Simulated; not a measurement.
# TiW2C3: what a guessed cell relaxes into, part 4 of 4

Where does this trial cell of TiW2C3 go when cell and atoms are let free?

DFT PBE, scalar-relativistic, plane waves, PAW. Earlier steps stand in the parts before.

**6. Changed: ecutwfc 29.4 Ry**

The input, input.yaml:

```yaml
crystal:
  lattice:
    - [-1.5436445232, 1.5436445232, 6.5269516925]
    - [1.5436445232, -1.5436445232, 6.5269516925]
    - [1.5436445232, 1.5436445232, -6.5269516925]
  atoms:
    - { symbol: Ti, position: [0.5, 0.5, 0.0] }
    - { symbol: W, position: [0.8419973624, 0.8419973624, 0.0] }
    - { symbol: W, position: [0.1580026376, 0.1580026376, 0.0] }
    - { symbol: C, position: [0.0, 0.0, 0.0] }
    - { symbol: C, position: [0.667527922, 0.667527922, 0.0] }
    - { symbol: C, position: [0.332472078, 0.332472078, 0.0] }
basis:
  ecutwfc: "29.4 Ry"
kpoints:
  mp_grid: { grid: [16, 16, 16] }
hamiltonian:
  xc: pbe
scf:
  occupations: { method: gaussian, width: 0.1 }
output:
  forces: true
  eigenvalues: true
  stress: true
```

Command:

```
> dft run input.yaml --threads 1 --pin off --max-ram 2560MiB --backend cpu --events-out ev --progress --plain --runs-dir out
```

What it wrote (excerpt; [...] marks lines left out):

```text
Warning: basis.ecutwfc = 400.00737781602356 eV is below the records' recommended 420 eV, and the density's cutoff is lower with it unless basis.ecutrho_ratio is high enough to keep the records' density cutoff: compare with a run at a higher cutoff
Warning: RAYON_NUM_THREADS=1 ignored (pool sized by the plan → 1); use --threads N
[...]
Pseudopotentials: kind: paw
Pseudopotential: Ti, paw, valence charge 12, recommended cutoff 420 eV (normal), Ti.paw
Pseudopotential: W, paw, valence charge 14, recommended cutoff 420 eV (normal), W.paw
[...]
--- Forces (eV/Å), atoms counted from 1 ---
  atom   1  Ti     0.00000000    -0.00000000     0.00000000
  atom   2  W      0.00000000    -0.00000000    -0.00039398
  atom   3  W      0.00000000    -0.00000000     0.00039398
  atom   4  C      0.00000000     0.00000000     0.00000000
  atom   5  C     -0.00000000     0.00000000     0.00148553
  atom   6  C      0.00000000    -0.00000000    -0.00148553
[...]
--- Stress (GPa, compression-positive) ---
       -0.003131      -0.000000      -0.000000
       -0.000000      -0.003131       0.000000
       -0.000000      -0.000000      -0.009323
  P = ⅓ Tr σ = -0.0052 GPa (-0.052 kbar)
--- Band table (eV; the first three rows and the last of 349) ---
[...]
```

Run time: 60 s. Hardware: 1 thread of Intel Xeon at 2.50GHz (Skylake/Cascade Lake), shared host; peak memory 0.73 GiB.

```
    run     ending  energy change  pressure (GPa)  gap (eV)  force (eV/Å)  cycles     time
 step 5  converged              0             0.0      0.00          0.00       -  9.5 min
variant  converged  +2.0 meV/atom             0.0      0.00          0.00       6     60 s
```

Changing the cutoff moves the energy by +2.0 meV/atom. The lower cutoff gives the higher energy: the smaller basis describes the state less well. The log warns that the cutoff is under what these potentials recommend, so the shift is basis error.

**7. Outcome**

What follows sums up all 4 parts. Changes of volume or cell count from the first structure of part 1.

| quantity | value |
| --- | --- |
| symmetry at the end (tolerance 0.05 Å) | space group I4/mmm (No. 139) |
| conventional cell | a = 3.087 Å, b = 3.087 Å, c = 13.054 Å, α = 90.00°, β = 90.00°, γ = 90.00° |
| volume | 10.37 Å³/atom |
| energy over the elements | -0.19 eV/atom |
| gap on the mesh | none (metal) |

In words: The space group I4/mmm (No. 139) is kept, and the volume per atom shrinks by 28.8 % from the first guess. It lies below the elements, which doesn't yet make it stable: competing phases were not computed in this session. No finished test with a distortion of lower symmetry is shown, so the end may be a saddle point. Spin-orbit coupling is left out for W. Other magnetic orders were not searched.
